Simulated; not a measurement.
Molecular dynamics of Mg$_{7}$Si$_{8}$O$_{24}$

input.yaml

```yaml
accuracy: low
crystal:
  lattice:
    - [-4.77972, -2.759573, 4.51894]
    - [4.77972, -2.759573, 4.51894]
    - [0.0, 5.519145, 4.51894]
  atoms:
    - { symbol: Mg, position: [0.38227581, 0.35559213, 0.36205884] }
    - { symbol: Mg, position: [0.64147902, 0.63130897, 0.62487819] }
    - { symbol: Si, position: [0.17201725, 0.1672421, 0.15414409] }
    - { symbol: Si, position: [0.84549828, 0.82416903, 0.82909772] }
    - { symbol: O, position: [0.58020776, 0.37842054, 0.7762624] }
    - { symbol: O, position: [0.76023397, 0.56819605, 0.37204168] }
    - { symbol: O, position: [0.37576978, 0.75660899, 0.58726644] }
    - { symbol: O, position: [0.42841834, 0.61806926, 0.23633924] }
    - { symbol: O, position: [0.26437344, 0.42711505, 0.62178153] }
    - { symbol: O, position: [0.62164628, 0.25406227, 0.40957497] }
    - { symbol: Mg, position: [0.83121935, 0.88216015, 0.35572619] }
    - { symbol: Mg, position: [0.13731743, 0.14375725, 0.65428748] }
    - { symbol: Si, position: [0.65143078, 0.6507911, 0.14711212] }
    - { symbol: Si, position: [0.33095546, 0.34392661, 0.84603822] }
    - { symbol: O, position: [0.07924535, 0.8883007, 0.76093632] }
    - { symbol: O, position: [0.24202264, 0.09612676, 0.40339003] }
    - { symbol: O, position: [0.87484521, 0.24212371, 0.5848687] }
    - { symbol: O, position: [0.94618918, 0.12327904, 0.22437325] }
    - { symbol: O, position: [0.7321572, 0.92778412, 0.60978744] }
    - { symbol: O, position: [0.10174044, 0.76224262, 0.41919451] }
    - { symbol: Mg, position: [0.84038673, 0.3220162, 0.87023752] }
    - { symbol: Mg, position: [0.12592027, 0.62739177, 0.12935599] }
    - { symbol: Si, position: [0.64890629, 0.17503136, 0.65140709] }
    - { symbol: Si, position: [0.34603497, 0.85029792, 0.35022549] }
    - { symbol: O, position: [0.0682626, 0.40267819, 0.27979045] }
    - { symbol: O, position: [0.2525453, 0.59319372, 0.87219426] }
    - { symbol: O, position: [0.88295734, 0.77161391, 0.08241106] }
    - { symbol: O, position: [0.92443261, 0.60578362, 0.73283222] }
    - { symbol: O, position: [0.77764639, 0.42706822, 0.12226779] }
    - { symbol: O, position: [0.11978893, 0.24875583, 0.91545384] }
    - { symbol: Mg, position: [0.37231478, 0.85977581, 0.8661699] }
    - { symbol: Si, position: [0.15811982, 0.66709427, 0.66559283] }
    - { symbol: Si, position: [0.84209602, 0.31990525, 0.3440724] }
    - { symbol: O, position: [0.59268326, 0.85525501, 0.27035803] }
    - { symbol: O, position: [0.7528136, 0.05017709, 0.8811611] }
    - { symbol: O, position: [0.38322491, 0.28734006, 0.07002318] }
    - { symbol: O, position: [0.41505694, 0.13747237, 0.73948626] }
    - { symbol: O, position: [0.25760033, 0.92065653, 0.12449907] }
    - { symbol: O, position: [0.61687229, 0.7159815, 0.91906557] }
basis:
  ecutwfc: 420.0
kpoints:
  mp_grid: { grid: [1, 1, 1] }
hamiltonian:
  xc: pbe
scf:
  occupations: { method: fermi_dirac, width: 0.05 }
  lower_state_search: "off"
md:
  timestep: 1
  n_steps: 180
  ensemble: nve
  temperature: 1170.0
  initial_velocities: maxwell_boltzmann
  seed: 907029
```

Run as:

```bash
$ dft run input.yaml --threads 1 --pin off --max-ram 3072MiB --backend cpu --events-out ev --progress --plain --runs-dir out
```

It goes on from the last frame of an earlier run, with new velocities.

Output, in part (step lines):

```
md step     0: t =     0.00 fs  T =  1170.0 K  F+E_penalty+E_count = -32206.84774598 eV  E_kin = 5.746900 eV  conserved = -32201.10084643 eV  (18 SCF iters)
md step     1: t =     1.00 fs  T =  1160.0 K  F+E_penalty+E_count = -32206.79846113 eV  E_kin = 5.697676 eV  conserved = -32201.10078534 eV  (14 SCF iters)
md step     2: t =     2.00 fs  T =  1145.9 K  F+E_penalty+E_count = -32206.72927130 eV  E_kin = 5.628610 eV  conserved = -32201.10066082 eV  (14 SCF iters)
md step     3: t =     3.00 fs  T =  1128.2 K  F+E_penalty+E_count = -32206.64205464 eV  E_kin = 5.541595 eV  conserved = -32201.10045928 eV  (14 SCF iters)
md step     4: t =     4.00 fs  T =  1107.5 K  F+E_penalty+E_count = -32206.53992436 eV  E_kin = 5.439753 eV  conserved = -32201.10017171 eV  (14 SCF iters)
md step     5: t =     5.00 fs  T =  1084.6 K  F+E_penalty+E_count = -32206.42736946 eV  E_kin = 5.327570 eV  conserved = -32201.09979958 eV  (8 SCF iters)
md step     6: t =     6.00 fs  T =  1060.9 K  F+E_penalty+E_count = -32206.31023659 eV  E_kin = 5.210880 eV  conserved = -32201.09935669 eV  (6 SCF iters)
md step     7: t =     7.00 fs  T =  1037.6 K  F+E_penalty+E_count = -32206.19547298 eV  E_kin = 5.096603 eV  conserved = -32201.09887028 eV  (5 SCF iters)
[... lines left out ...]
```

The steps, from the saved trajectory:

| time (fs) | T (K) | potential energy less start (eV) | conserved less start (meV/atom) |
| --- | --- | --- | --- |
| 0.0 | 1170 | 0.000 | 0.00 |
| 6.0 | 1061 | 0.538 | 0.04 |
| 12.0 | 976 | 0.956 | 0.08 |
| 18.0 | 1031 | 0.685 | 0.01 |
| 24.0 | 985 | 0.909 | 0.01 |
| 30.0 | 879 | 1.436 | 0.10 |
| 36.0 | 985 | 0.908 | 0.01 |
| 42.0 | 1056 | 0.560 | 0.03 |
| 48.0 | 1082 | 0.431 | 0.01 |
| 54.0 | 1032 | 0.679 | 0.00 |
| 60.0 | 925 | 1.207 | 0.11 |
| 66.0 | 1037 | 0.652 | 0.00 |
| 72.0 | 1053 | 0.573 | 0.00 |
| 78.0 | 992 | 0.877 | 0.08 |
| 84.0 | 1089 | 0.397 | -0.01 |
| 90.0 | 1062 | 0.530 | 0.02 |
| 96.0 | 925 | 1.207 | 0.05 |
| 102.0 | 887 | 1.393 | 0.11 |
| 108.0 | 1104 | 0.325 | -0.05 |
| 114.0 | 1111 | 0.292 | 0.01 |
| 120.0 | 1025 | 0.715 | 0.05 |
| 126.0 | 987 | 0.898 | 0.01 |
| 132.0 | 880 | 1.429 | 0.06 |
| 138.0 | 901 | 1.327 | 0.10 |
| 144.0 | 1122 | 0.236 | 0.00 |
| 150.0 | 1189 | -0.096 | 0.00 |
| 156.0 | 1096 | 0.366 | 0.04 |
| 162.0 | 1015 | 0.763 | 0.04 |
| 168.0 | 993 | 0.868 | 0.01 |
| 174.0 | 950 | 1.080 | 0.02 |
| 180.0 | 954 | 1.064 | 0.06 |

The run went to its last step. The conserved energy stayed within 0.11 meV per atom of its start (net change 0.064 meV per atom), so the integration is sound. A run of 0.18 ps of so small a system gives no equilibrium averages. Limits of this set-up: coarse k mesh, low accuracy level.

Mean squared displacements from the first frame to the last, about the centre of mass: Mg 0.04 Å², Si 0.04 Å², O 0.05 Å².

Last frame:

```xyz
39
Lattice="-4.7797 -2.7596 4.5189 4.7797 -2.7596 4.5189 0.0000 5.5191 4.5189" Properties=species:S:1:pos:R:3
Mg -0.048 0.011 4.906
Mg 0.006 -0.062 8.657
Si 0.072 -0.068 2.304
Si -0.122 0.089 11.294
O -0.795 1.556 7.810
O -0.890 -1.542 7.907
O 1.779 -0.007 7.933
O 0.790 -1.445 5.848
O 0.774 1.637 5.802
O -1.758 0.030 5.996
Mg 0.289 -3.001 9.400
Mg -0.102 2.873 4.058
Si -0.144 -2.666 6.646
Si 0.127 2.664 6.974
O 3.862 1.700 7.754
O -0.869 1.088 3.352
O -3.019 0.015 7.908
O -3.818 -1.517 5.845
O 0.976 -1.203 10.066
O 2.949 -0.024 5.754
Mg -2.267 1.488 9.264
Mg 2.412 -1.395 4.207
Si -2.352 1.498 6.533
Si 2.305 -1.451 6.869
O 1.405 0.173 3.478
O 1.459 2.460 7.882
O -0.651 -4.159 7.728
O -1.382 -0.004 10.333
O -1.614 -2.554 5.920
O 0.654 3.967 5.855
Mg 2.352 1.545 9.332
Si 2.313 1.373 6.583
Si -2.464 -1.439 6.995
O 1.437 -2.757 7.601
O -3.258 2.456 7.650
O -0.494 -1.448 3.106
O -1.386 2.586 5.663
O 3.284 -2.556 5.623
O 0.647 1.429 10.264
```

Run time: 11 min on 1 thread of Intel(R) Xeon(R) Platinum 8375C CPU @ 2.90GHz (Ice Lake) (shared host), peak memory 0.55 GiB.
